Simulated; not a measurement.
# MnZn: from a guess to a relaxed structure, part 3 of 3

Aim: relax a trial structure of MnZn and see where it ends.

DFT PBE, scalar-relativistic, plane waves, PAW. The steps go on from the part before.

## (5) Changing settings: ecutwfc 40.4 Ry, xc_grid 4, mp_grid.shift [0.5, 0.5, 0.5]

Input file input.yaml:

```yaml
crystal:
  lattice:
    - [0.0, 2.5323193016, 2.5323193016]
    - [2.5323193016, 0.0, 2.5323193016]
    - [2.5323193016, 2.5323193016, 0.0]
  atoms:
    - { symbol: Mn, position: [0.5, 0.5, 0.5], spin: 3.71 }
    - { symbol: Zn, position: [0.0, 0.0, 0.0] }
basis:
  ecutwfc: "40.4 Ry"
  xc_grid: 4
kpoints:
  mp_grid: { grid: [18, 18, 18], shift: [0.5, 0.5, 0.5] }
hamiltonian:
  xc: pbe
scf:
  occupations: { method: gaussian, width: 0.1 }
output:
  forces: true
  eigenvalues: true
  stress: true
magnetization:
  spin_polarized: true
```

Launch:

```console
$ dft run input.yaml --threads 1 --pin off --max-ram 2560MiB --backend cpu --events-out ev --progress --plain --runs-dir out
```

The log of the run:

```text
Warning: crystal.symmetry: narrowed to the stabiliser of the k-point mesh — unitary ops 48 → 12; excluded 36 operations that carry a point of the 18×18×18 mesh (shift [0.5, 0.5, 0.5]) off the mesh (the run samples exactly the mesh kpoints.mp_grid names, as under crystal.symmetry.detect: false, and its converged state has the mesh's symmetry, not the crystal's; ε∞, the Born charges and the force constants of a linear response (`dielectric:` by the response, `phonons.method: dfpt`) are averaged over those of the crystal's operations that the state keeps within a tolerance, where `mesh_tensors`, `unaveraged_element` or `gamma_mean_max_change_ev_ang2` stands beside them; a row that `dielectric.field_direction` solves alone is averaged likewise, with nothing beside; a Γ-centred mesh of equal divisions is mapped onto itself by every operation and keeps the whole group, as does a half-shifted one under kpoints.further_shifts: images)
Warning: RAYON_NUM_THREADS=1 ignored (pool sized by the plan → 1); use --threads N
Engine: dft, x86_64-unknown-linux-gnu
Pseudopotentials: kind: paw
Pseudopotential: Mn, paw, valence charge 15, recommended cutoff 420 eV (normal), Mn.paw
Pseudopotential: Zn, paw, valence charge 12, recommended cutoff 420 eV (normal), Zn.paw
Functional definition: PBE
  parameter kappa = 0.804
  parameter beta = 0.06672455060314922
  exchange = pbe_x(kappa = kappa, mu = beta*pi^2/3)
  correlation = pbe_c(beta = beta)
Crystal: 2 atoms, lattice volume = 32.478 Å³
Basis set: ecut = 549.6700021689576 eV, 941 PW (Γ), exchange–correlation on 120×120×120 points (64 copies of the dense FFT grid, shifted against one another)
Bands: 20, of which v1, the nominal top of the filled ones, is band 14 counted from 1 (13 counted from 0)
Symmetry: 12 space group operations
k-points: 570 of 5832
Non-local potential: Mn, projectors of the file, l = 0: 3, l = 1: 2, l = 2: 3, l = 3: 1
Non-local potential: Zn, projectors of the file, l = 0: 2, l = 1: 2, l = 2: 3, l = 3: 1
PAW form: soft (Blöchl's): semilocal exchange-correlation on the pseudo side does not see the compensation charge
PAW one-centre angular grid: Mn, 590 points (default); XC on 64 Gauss nodes
PAW one-centre angular grid: Zn, 590 points (default); XC on 64 Gauss nodes
Initial density: superposition of atomic densities (chi_scale 0.1, normalization cell)
Starting moments: Σ|m| = 3.71 μB on 1 of 2 sites
Initial wavefunctions: pseudopotential atomic-orbital guess
Functional: x = pbe(κ = 0.804, μ = 0.2195149727645171), c = pbe(β = 0.06672455060314922)
SCF iter   1: F=—  HF=-7216.364875 eV  |F-HF|=—  |Δ(HF+E_count)|=         —  Δρ=3.46e-2 (↑3.35e-2 ↓3.46e-2)  dr2=9.70e-1  dr2_m=8.28e-2  M=3.682 μB ∫|m|=3.841 μB  β_m=0.30  ethr=3.10e-3  ⟨swp⟩=4.9  Hψ=94814  notcnv=0
Mixer restart at iter 1: flushing history
preconditioner: auto → Kerker (q_TF=auto, 2.646 Å⁻¹)  [metal: Δε(μ)=0.003 eV  Ē_g=9.578 eV  σ=0.100 eV  W_gap=0.01  n_scr=14 (ndim 8)  ℏωp=28.4 eV  f_vac=0.000  D(μ)=1.80/eV (n_scr^D=14)]
spin=Collinear: Kerker preconditioning applied to the charge; magnetization (m = ρ↑ − ρ↓) channel mixes plain (no charge-response kernel on spin).
SCF iter   2: F=—  HF=-7216.447465 eV  |F-HF|=—  |Δ(HF+E_count)|=   8.26e-2  Δρ=1.89e-2 (↑1.89e-2 ↓1.40e-2)  dr2=2.60e-1  dr2_m=3.46e-2  M=3.635 μB ∫|m|=3.829 μB  β_m=0.39  ethr=3.10e-3  ⟨swp⟩=2.0  Hψ=48051  notcnv=0  defer=1504
SCF iter   3: F=—  HF=-7216.643918 eV  |F-HF|=—  |Δ(HF+E_count)|=   1.96e-1  Δρ=1.04e-2 (↑1.04e-2 ↓9.39e-3)  dr2=1.53e-1  dr2_m=4.69e-3  M=3.566 μB ∫|m|=3.805 μB  β_m=0.52  ethr=9.62e-4  ⟨swp⟩=2.0  Hψ=36161  notcnv=0  defer=1504
SCF iter   4: F=—  HF=-7216.734545 eV  |F-HF|=—  |Δ(HF+E_count)|=   9.06e-2  Δρ=6.94e-3 (↑6.34e-3 ↓6.94e-3)  dr2=1.96e-2  dr2_m=8.53e-3  M=3.466 μB ∫|m|=3.758 μB  β_m=0.76  ethr=5.68e-4  ⟨swp⟩=2.8  Hψ=41494  notcnv=0  defer=1508
SCF iter   5: F=—  HF=-7216.733869 eV  |F-HF|=—  |Δ(HF+E_count)|=   6.76e-4  Δρ=5.04e-3 (↑5.04e-3 ↓3.43e-3)  dr2=2.43e-2  dr2_m=3.23e-4  M=3.468 μB ∫|m|=3.766 μB  β_m=0.63  ethr=7.26e-5  ⟨swp⟩=2.1  Hψ=50822  notcnv=0  defer=1511
SCF iter   6: F=—  HF=-7216.730744 eV  |F-HF|=—  |Δ(HF+E_count)|=   3.13e-3  Δρ=9.40e-4 (↑7.62e-4 ↓9.40e-4)  dr2=3.85e-4  dr2_m=3.06e-5  M=3.450 μB ∫|m|=3.752 μB  β_m=0.82  ethr=7.26e-5  ⟨swp⟩=2.5  Hψ=37735  notcnv=0  defer=1511
SCF iter   7: F=—  HF=-7216.730739 eV  |F-HF|=—  |Δ(HF+E_count)|=   4.90e-6  Δρ=2.01e-4 (↑1.84e-4 ↓2.01e-4)  dr2=2.76e-5  dr2_m=2.07e-6  M=3.452 μB ∫|m|=3.755 μB  β_m=0.86  ethr=1.43e-6  ⟨swp⟩=1.7  Hψ=36808  notcnv=0  defer=1509
SCF iter   8: F=—  HF=-7216.730737 eV  |F-HF|=—  |Δ(HF+E_count)|=   1.65e-6  Δρ=5.34e-5 (↑3.26e-5 ↓5.34e-5)  dr2=1.15e-6  dr2_m=1.63e-7  M=3.451 μB ∫|m|=3.755 μB  β_m=0.93  ethr=1.02e-7  ⟨swp⟩=2.4  Hψ=34461  notcnv=0  defer=1509
SCF iter   9: F=—  HF=-7216.730738 eV  |F-HF|=—  |Δ(HF+E_count)|=   6.10e-7  Δρ=2.37e-5 (↑2.34e-5 ↓2.37e-5)  dr2=5.88e-7  dr2_m=2.68e-9  M=3.451 μB ∫|m|=3.755 μB  β_m=0.97  ethr=4.25e-9  ⟨swp⟩=2.2  Hψ=32864  notcnv=0  defer=1509
SCF iter  10: F=—  HF=-7216.730738 eV  |F-HF|=—  |Δ(HF+E_count)|=   1.06e-7  Δρ=1.23e-5 (↑1.23e-5 ↓1.20e-5)  dr2=1.79e-7  dr2_m=3.63e-10  M=3.451 μB ∫|m|=3.755 μB  β_m=0.97  ethr=2.18e-9  ⟨swp⟩=1.6  Hψ=24605  notcnv=0  defer=1509
SCF iter  11: F=—  HF=-7216.730738 eV  |F-HF|=—  |Δ(HF+E_count)|=   1.59e-8  Δρ=2.68e-6 (↑2.30e-6 ↓2.68e-6)  dr2=8.68e-9  dr2_m=3.97e-11  M=3.451 μB ∫|m|=3.755 μB  β_m=0.99  ethr=6.62e-10  ⟨swp⟩=1.7  Hψ=25687  notcnv=0  defer=1509
SCF iter  12: F=-7216.730738 eV  HF=-7216.730738 eV  |F-HF|=2.01e-9  |Δ(HF+E_count)|=  2.35e-10  Δρ=1.04e-6 (↑9.17e-7 ↓1.04e-6)  dr2=8.61e-10  dr2_m=2.32e-12  M=3.451 μB ∫|m|=3.755 μB  ethr=3.22e-11  ⟨swp⟩=6.4  Hψ=90710  notcnv=0
SCF 1 converged in 12 iterations: F = -7216.730738 eV  dr2 = 8.61e-10
SCF converged after 12 iterations
Magnetization: 3.4512 μB (15.2256 up, 11.7744 down)
Absolute magnetization: 3.7531 μB (∫|ρ↑−ρ↓|, with the PAW one-centre terms)
Spin contamination: 0.1437 ħ² per cell (⟨S²⟩ above its minimum at these occupations)
Per-site moments (μB) at R_I (Å): [(3.3942103877923, 1.04458171191), (-0.040178791622077895, 1.04458171191)]
Free energy (F): -7216.730738 eV
Harris-Foulkes:  -7216.730738 eV  (|F-HF|=2.01e-9)
Internal energy: -7216.718353 eV  (E = F + TS)
E sigma→0 (E₀):  -7216.724545 eV
Entropy (-TS):   -0.012385 eV (-6.193 meV/atom)
Fermi energy:    11.247145 eV
--- Per-component energies (eV) ---
  E_band       = -235.094143
  E_kinetic    = 433.400727
  E_local      = -3699.710509  (includes V_loc(G=0)·N_el)
  E_nonlocal   = 857.752415
  E_hartree    = 1532.139119
  E_xc         = -249.756174
  E_vxc        = -195.781626  (∫ρ·V_xc dr)
  E_paw        = -3127.789682  (= ΣΔE_a)
  E_vpaw       = -695.032868  (= ΣTr[D̂ρ^β])
  E_aug_tail   = 0.000045  (compensation charges beyond the density's cutoff)
  E_ewald      = -2962.754293
  E_smearing   = -0.012385  (= −TS)
  E_closure    = 0.000000  (closes the sum)
  Σ components = -7216.730738   (vs F -7216.730738, Δ=0.00e0)
--- Forces (eV/Å), atoms counted from 1 ---
  atom   1  Mn     0.00000000    -0.00000000     0.00000000
  atom   2  Zn    -0.00000000     0.00000000     0.00000000
  max |Σ_I F_I| component: 3.26e-29 eV/Å
--- Stress (GPa, compression-positive) ---
        0.108393       0.014824       0.014824
        0.014824       0.108393       0.014824
        0.014824       0.014824       0.108393
  P = ⅓ Tr σ = 0.1084 GPa (1.084 kbar)
--- Band table (eV; the first three rows and the last of 1140) ---
  k-point 0 ↑: bands = ["-69.5599", "-38.3156", "-38.3156", "-38.3156", "2.7765", "3.9101", "3.9101", "4.0664", "4.0678", "4.0678", "9.0971", "9.1011", "9.1011", "9.6292", "9.6292", "18.6407", "18.7559", "18.7559", "22.4036", "24.2144"]
  k-point 1 ↑: bands = ["-69.5599", "-38.3161", "-38.3157", "-38.3156", "2.8527", "3.9158", "3.9195", "4.0655", "4.0743", "4.0793", "9.0763", "9.0993", "9.1062", "9.5782", "9.6154", "18.1768", "18.5504", "18.8940", "22.1621", "24.2503"]
  k-point 2 ↑: bands = ["-69.5598", "-38.3173", "-38.3159", "-38.3158", "3.0410", "3.9319", "3.9392", "4.0677", "4.0928", "4.1019", "9.0220", "9.0959", "9.1105", "9.4900", "9.5607", "17.0732", "18.4664", "19.0380", "21.9435", "24.2520"]
  k-point 569 ↓: bands = ["-65.8298", "-34.6689", "-34.6564", "-34.6561", "3.9983", "4.0932", "4.1021", "4.3077", "4.3166", "7.2430", "7.7576", "11.0628", "11.1008", "12.8128", "12.8242", "13.4568", "19.4366", "19.9888", "20.7715", "21.7661"]
```

Run time: 59 s. Hardware: 1 thread of AMD EPYC 7B13 (Zen 3), shared host; peak memory 1.1 GiB.

| run | ending | energy change | pressure (GPa) | gap (eV) | abs. moment (μB) | force (eV/Å) | cycles | time |
| --- | --- | --- | --- | --- | --- | --- | --- | --- |
| step 4 | converged | 0 | 0.0 | 0.00 | 3.74 | 0.00 | - | 49 s |
| variant | converged | -1.8 meV/atom | 0.1 | 0.00 | 3.75 | 0.00 | 12 | 59 s |

Changing the cutoff, numerical grids and k-point mesh moves the energy by -1.8 meV/atom. More than one kind of setting changed, and this run alone doesn't tell their shares apart.

## (6) Outcome

The summary covers parts 1 to 3. Changes of volume or cell count from the first structure of part 1.

| quantity | value |
| --- | --- |
| symmetry at the end (tolerance 0.05 Å) | space group Fm-3m (No. 225) |
| conventional cell | a = 5.065 Å, b = 5.065 Å, c = 5.065 Å, α = 90.00°, β = 90.00°, γ = 90.00° |
| volume | 16.24 Å³/atom |
| energy over the elements | +0.58 eV/atom |
| gap on the mesh | none (metal) |
| total moment | 3.43 μB/cell |

What this shows: The symmetry goes from space group I4/mmm (No. 139) to space group Fm-3m (No. 225), and the volume per atom grows by 37.5 % from the first guess. With a positive formation energy it can't be a ground state. No finished test with a distortion of lower symmetry is shown, so the end may be a saddle point. Other magnetic orders were not searched.
